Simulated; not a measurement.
# CH7AlOSi: single points with varied inputs

How do the results and run time of CH7AlOSi respond when the settings are drawn wide?

Program: an electronic-structure code, Gaussian basis. Level of theory: the settings change from run to run. These are calculated values, not measurements.

## Step 1: The relaxed structure

The geometry comes from an earlier relaxation with PBE0-D4 in a triple-zeta def2 set; it is a stationary point, not always the lowest conformer.

11 atoms, charge 0, spin multiplicity 1.

Atoms are counted from 1 here; the program's logs count them from 0.

Bond lengths: O1–C2 1.516 Å, O1–Al3 1.970 Å, O1–H5 0.961 Å, C2–Al3 1.947 Å, C2–H6 1.088 Å, C2–H7 1.087 Å, Al3–Si4 2.447 Å, Al3–H8 1.591 Å, Si4–H9 1.494 Å, Si4–H10 1.493 Å, Si4–H11 1.493 Å. Angles: C2–O1–Al3 66.4°, C2–O1–H5 111.0°, Al3–O1–H5 120.9°, O1–C2–Al3 68.0°, O1–C2–H6 109.5°, O1–C2–H7 106.9°, Al3–C2–H6 121.1°, Al3–C2–H7 126.2°, H6–C2–H7 111.1°, O1–Al3–C2 45.5°, O1–Al3–Si4 111.3°, O1–Al3–H8 108.2°, C2–Al3–Si4 120.4°, C2–Al3–H8 115.3°, Si4–Al3–H8 124.3°, Al3–Si4–H9 111.4°, Al3–Si4–H10 112.0°, Al3–Si4–H11 113.0° and more.

Coordinates:

```
O    -1.1022    1.2349   -0.3820
C    -0.2862    1.5317    0.8606
Al   -0.4583   -0.3817    0.5419
Si    1.2061   -1.5693   -0.8032
H    -2.0096    1.5348   -0.2786
H    -0.9117    2.0385    1.5932
H     0.5433    2.1617    0.5510
H    -1.7017   -1.0785    1.2482
H     2.1218   -2.3808    0.0536
H     2.0683   -0.6321   -1.5818
H     0.5957   -2.5163   -1.7824
```

## Step 2: CAM-B3LYP/def2-SVP

in.yaml

```yaml
crystal:
  periodic: [false, false, false]
  atoms:
    - {symbol: O, position_ang: [-1.102250, 1.234890, -0.382017]}
    - {symbol: C, position_ang: [-0.286213, 1.531716, 0.860639]}
    - {symbol: Al, position_ang: [-0.458325, -0.381661, 0.541890]}
    - {symbol: Si, position_ang: [1.206070, -1.569349, -0.803209]}
    - {symbol: H, position_ang: [-2.009560, 1.534757, -0.278607]}
    - {symbol: H, position_ang: [-0.911696, 2.038546, 1.593202]}
    - {symbol: H, position_ang: [0.543339, 2.161688, 0.550995]}
    - {symbol: H, position_ang: [-1.701674, -1.078497, 1.248233]}
    - {symbol: H, position_ang: [2.121755, -2.380808, 0.053583]}
    - {symbol: H, position_ang: [2.068262, -0.632121, -1.581810]}
    - {symbol: H, position_ang: [0.595689, -2.516262, -1.782399]}
basis:
  gaussian: {orbitals: def2-SVP}
hamiltonian: {xc: {name: CAM-B3LYP}}
output: {forces: true}
```

Started as:

```bash
$ dft run in.yaml --threads 2 --pin off --events-out ev --progress --plain --max-ram 4352MiB
```

Log, shortened:

```text
Functional definition: CAM-B3LYP
  name "CAM-B3LYP"
  cite "Yanai, Tew & Handy, Chem. Phys. Lett. 393, 51 (2004) doi:10.1016/j.cplett.2004.06.011"
  cite "Iikura, Tsuneda, Yanai & Hirao, J. Chem. Phys. 115, 3540 (2001) doi:10.1063/1.1383587"
  cite "Becke, Phys. Rev. A 38, 3098 (1988) doi:10.1103/PhysRevA.38.3098"
  cite "Lee, Yang & Parr, Phys. Rev. B 37, 785 (1988) doi:10.1103/PhysRevB.37.785"
  cite "Vosko, Wilk & Nusair, Can. J. Phys. 58, 1200 (1980) doi:10.1139/p80-159"
[...]
  # Exact exchange under (alpha + beta erf(omega r))/r, Becke's under what is left of 1/r.
[...]
964 factors; integrals over basis functions are off by at most 1.1e-3 eV
352 factors; integrals over basis functions are off by at most 9.5e-6 eV
[...]
mean field -17663.68054138 eV, -649.1282870230 hartree, gradient 4.2e-5 eV, S^2 0.000000; 0 other end points of the search recorded, 0 dependent functions left out
[...]
reference -17663.68067986 eV, -649.1282921122 hartree; 24, 24 occupied and 75, 75 virtual orbitals, 964 factors
Total energy: -17663.68067986 eV, -649.1282921122 hartree
Atom 0 at    -1.102250     1.234890    -0.382017 Å, force     0.182509    -0.062581     0.151285 eV/Å
Atom 1 at    -0.286213     1.531716     0.860639 Å, force    -0.050637    -0.231686    -0.209290 eV/Å
Atom 2 at    -0.458325    -0.381661     0.541890 Å, force     0.029849    -0.181636    -0.065237 eV/Å
Atom 3 at     1.206070    -1.569349    -0.803209 Å, force    -0.044875     0.017697     0.068255 eV/Å
Atom 4 at    -2.009560     1.534757    -0.278607 Å, force    -0.269294     0.116499    -0.057739 eV/Å
Atom 5 at    -0.911696     2.038546     1.593202 Å, force    -0.179994     0.158566     0.195932 eV/Å
Atom 6 at     0.543339     2.161688     0.550995 Å, force     0.260086     0.174024    -0.042712 eV/Å
Atom 7 at    -1.701674    -1.078497     1.248233 Å, force     0.048722     0.024096    -0.018560 eV/Å
Atom 8 at     2.121755    -2.380808     0.053583 Å, force     0.029759    -0.024127     0.023677 eV/Å
Atom 9 at     2.068262    -0.632121    -1.581810 Å, force     0.018617     0.031868    -0.018106 eV/Å
Atom 10 at     0.595689    -2.516262    -1.782399 Å, force    -0.024743    -0.022720    -0.027503 eV/Å
Dipole moment:    -0.389918     0.539602     0.151412 e Å
```

It took 2.6 s on 2 threads of Arm Neoverse V1, shared host.

Largest force 0.316 eV/Å, dipole 3.28 D.

## Step 3: BHLYP/cc-pVDZ

This run has density fitting with cc-pVTZ-jkfit.

Edit in.yaml of step 2 so:

```diff
@@ -15,4 +15,3 @@
 basis:
-  gaussian: {orbitals: def2-SVP}
-hamiltonian: {xc: {name: CAM-B3LYP}}
-output: {forces: true}
+  gaussian: {orbitals: cc-pVDZ, fitting: {mean_field: cc-pVTZ-jkfit}}
+hamiltonian: {xc: {name: BHLYP}}
```

The command is unchanged.

Log:

```text
Functional definition: BHLYP
  name "BHLYP"
  cite "Becke, J. Chem. Phys. 98, 1372 (1993) doi:10.1063/1.464304"
  cite "Becke, Phys. Rev. A 38, 3098 (1988) doi:10.1103/PhysRevA.38.3098"
  cite "Lee, Yang & Parr, Phys. Rev. B 37, 785 (1988) doi:10.1103/PhysRevB.37.785"
  parameter a = 0.5
  exchange = (1 - a)*b88_x + a*exact_x
  correlation = lyp_c
610 factors; integrals over basis functions are off by at most 1.0e-1 eV
mean field evaluation 1: about -17667.3225 eV, gradient 3.5e1 eV
mean field evaluation 2: about -17667.6811 eV, gradient 3.5e1 eV
mean field evaluation 4: about -17670.0828 eV, gradient 1.8e0 eV
mean field evaluation 8: about -17670.0895 eV, gradient 3.1e-2 eV
mean field -17670.08946397 eV, -649.3638105841 hartree, gradient 6.5e-5 eV, S^2 0.000000; 0 other end points of the search recorded, 0 dependent functions left out
reference -17670.08966826 eV, -649.3638180916 hartree; 24, 24 occupied and 75, 75 virtual orbitals, 610 factors
Total energy: -17670.08966826 eV, -649.3638180916 hartree
```

It took 1.4 s on 2 threads of Arm Neoverse V1, shared host.

## Step 4: PBE0-DH/x2c-TZVPPall

Options: charge +1, multiplicity 2, relativity set to none.

Edit in.yaml of step 3 so:

```diff
@@ -15,3 +15,5 @@
 basis:
-  gaussian: {orbitals: cc-pVDZ, fitting: {mean_field: cc-pVTZ-jkfit}}
-hamiltonian: {xc: {name: BHLYP}}
+  gaussian: {orbitals: x2c-TZVPPall}
+total_charge: 1
+magnetization: {spin_polarized: true, initial_magnetization: 1}
+hamiltonian: {xc: {name: PBE0-DH}, pseudopotentials: {relativity: none}}
```

Launched as before.

Log, shortened:

```text
Functional definition: PBE0-DH
  name "PBE0-DH"
  cite "Brémond & Adamo, J. Chem. Phys. 135, 024106 (2011) doi:10.1063/1.3604569"
  cite "Perdew, Burke & Ernzerhof, Phys. Rev. Lett. 77, 3865 (1996) doi:10.1103/PhysRevLett.77.3865"
[...]
1412 factors; integrals over basis functions are off by at most 6.8e-4 eV
[...]
mean field -17646.96550611 eV, -648.5140208066 hartree, gradient 4.4e-6 eV, S^2 0.771804; 4 other end points of the search recorded, 0 dependent functions left out
12 core orbitals not correlated: weight in the atoms' cores, before any rotation towards them, 1.000 or more for the frozen orbitals, at most 0.000 for the correlated occupied ones
reference -17646.96553144 eV, -648.5140217376 hartree; 12, 11 occupied and 220, 221 virtual orbitals, 1412 factors
second order -20.39066656 eV of doubles, -0.00000000 eV of singles
WARN: the results are in doubt because the basis set is contracted for relativity, which is off
Total energy: -17649.51436476 eV, -648.6076896344 hartree
In doubt: the basis set is contracted for relativity, which is off
```

It took 33 s on 2 threads of Arm Neoverse V1, shared host; peak memory 0.89 GiB.

⟨S²⟩ 0.772. The log holds a warning on this run.

## Step 5: MP2/def2-TZVPP

This run has multiplicity 3, correlated electrons set to all.

Edit in.yaml of step 4 so:

```diff
@@ -15,5 +15,6 @@
 basis:
-  gaussian: {orbitals: x2c-TZVPPall}
-total_charge: 1
-magnetization: {spin_polarized: true, initial_magnetization: 1}
-hamiltonian: {xc: {name: PBE0-DH}, pseudopotentials: {relativity: none}}
+  gaussian: {orbitals: def2-TZVPP}
+magnetization: {spin_polarized: true, initial_magnetization: 2}
+hamiltonian: {xc: {name: HF}}
+correlation: {method: mp2, electrons: all}
+output: {forces: true}
```

Launched as before.

Log, shortened:

```text
Functional definition: HF
  name "HF"
  cite "Fock, Z. Phys. 61, 126 (1930) doi:10.1007/BF01340294"
  parent pbe
[...]
1420 factors; integrals over basis functions are off by at most 8.1e-4 eV
[...]
mean field -17620.18612599 eV, -647.5298967388 hartree, gradient 2.7e-6 eV, S^2 2.008354; 5 other end points of the search recorded, 0 dependent functions left out
reference -17620.18612599 eV, -647.5298967388 hartree; 25, 23 occupied and 219, 221 virtual orbitals, 1420 factors
second order -25.91209225 eV of doubles, -0.00000000 eV of singles
[...]
Total energy: -17646.09821823 eV, -648.4821485650 hartree
Atom 0 at    -1.102250     1.234890    -0.382017 Å, force    -0.309716     0.356880    -0.344557 eV/Å
Atom 1 at    -0.286213     1.531716     0.860639 Å, force     0.511813     0.218978    -0.354650 eV/Å
Atom 2 at    -0.458325    -0.381661     0.541890 Å, force    -0.831000     0.504130     1.435205 eV/Å
Atom 3 at     1.206070    -1.569349    -0.803209 Å, force     1.293249    -1.001634    -1.024117 eV/Å
Atom 4 at    -2.009560     1.534757    -0.278607 Å, force    -0.224830     0.126305    -0.054383 eV/Å
Atom 5 at    -0.911696     2.038546     1.593202 Å, force     0.206666    -0.235847     0.035173 eV/Å
Atom 6 at     0.543339     2.161688     0.550995 Å, force    -0.187283    -0.037926     0.099282 eV/Å
Atom 7 at    -1.701674    -1.078497     1.248233 Å, force     0.272524    -0.286742    -0.534489 eV/Å
Atom 8 at     2.121755    -2.380808     0.053583 Å, force    -0.152011     0.050324    -0.059156 eV/Å
Atom 9 at     2.068262    -0.632121    -1.581810 Å, force    -0.390204     0.223450     0.450823 eV/Å
Atom 10 at     0.595689    -2.516262    -1.782399 Å, force    -0.189206     0.082083     0.350868 eV/Å
Dipole moment:    -0.098291     0.344938    -0.177800 e Å
```

Wall time 56 s (2 threads of Arm Neoverse V1, shared host); peak memory 1.1 GiB.

Largest force 1.930 eV/Å, dipole 1.92 D, ⟨S²⟩ 2.008.

## Step 6: PBE-QIDH/x2c-TZVPPall

Options: high accuracy.

Edit in.yaml of step 5 so:

```diff
@@ -15,6 +15,5 @@
 basis:
-  gaussian: {orbitals: def2-TZVPP}
-magnetization: {spin_polarized: true, initial_magnetization: 2}
-hamiltonian: {xc: {name: HF}}
-correlation: {method: mp2, electrons: all}
+  gaussian: {orbitals: x2c-TZVPPall}
+hamiltonian: {xc: {name: PBE-QIDH}}
+accuracy: high
 output: {forces: true}
```

Same command.

Log, shortened:

```text
Functional definition: PBE-QIDH
  name "PBE-QIDH"
  cite "Brémond, Sancho-García, Pérez-Jiménez & Adamo, J. Chem. Phys. 141, 031101 (2014) doi:10.1063/1.4890314"
  cite "Perdew, Burke & Ernzerhof, Phys. Rev. Lett. 77, 3865 (1996) doi:10.1103/PhysRevLett.77.3865"
[...]
4312 factors; integrals over basis functions are off by at most 1.5e-8 eV
[...]
mean field -17682.22869918 eV, -649.8099192497 hartree, gradient 6.8e-8 eV, S^2 0.000000; 0 other end points of the search recorded, 0 dependent functions left out
12 core orbitals not correlated: weight in the atoms' cores, before any rotation towards them, 1.000 or more for the frozen orbitals, at most 0.000 for the correlated occupied ones
reference -17682.22870063 eV, -649.8099193029 hartree; 12, 12 occupied and 220, 220 virtual orbitals, 4312 factors
second order -19.26676198 eV of doubles, -0.00000000 eV of singles
[...]
Atom 1 at    -0.286213     1.531716     0.860639 Å, force     0.009989     0.082155     0.027799 eV/Å
Atom 2 at    -0.458325    -0.381661     0.541890 Å, force    -0.112650     0.101175    -0.002699 eV/Å
Atom 3 at     1.206070    -1.569349    -0.803209 Å, force     0.124151    -0.092099    -0.082367 eV/Å
Atom 4 at    -2.009560     1.534757    -0.278607 Å, force     0.332038    -0.091829    -0.020732 eV/Å
Atom 5 at    -0.911696     2.038546     1.593202 Å, force     0.099357    -0.088928    -0.158803 eV/Å
Atom 6 at     0.543339     2.161688     0.550995 Å, force    -0.177797    -0.115070     0.043686 eV/Å
Atom 7 at    -1.701674    -1.078497     1.248233 Å, force     0.109708     0.049486    -0.051663 eV/Å
Atom 8 at     2.121755    -2.380808     0.053583 Å, force    -0.101881     0.089744    -0.095591 eV/Å
Atom 9 at     2.068262    -0.632121    -1.581810 Å, force    -0.100858    -0.104394     0.089455 eV/Å
Atom 10 at     0.595689    -2.516262    -1.782399 Å, force     0.064592     0.110035     0.110791 eV/Å
Dipole moment:    -0.356091     0.510271     0.136449 e Å
```

It took 86 s on 2 threads of Arm Neoverse V1, shared host; peak memory 1.7 GiB.

Largest force 0.345 eV/Å, dipole 3.06 D.

(Continued in part 2 of 2.)
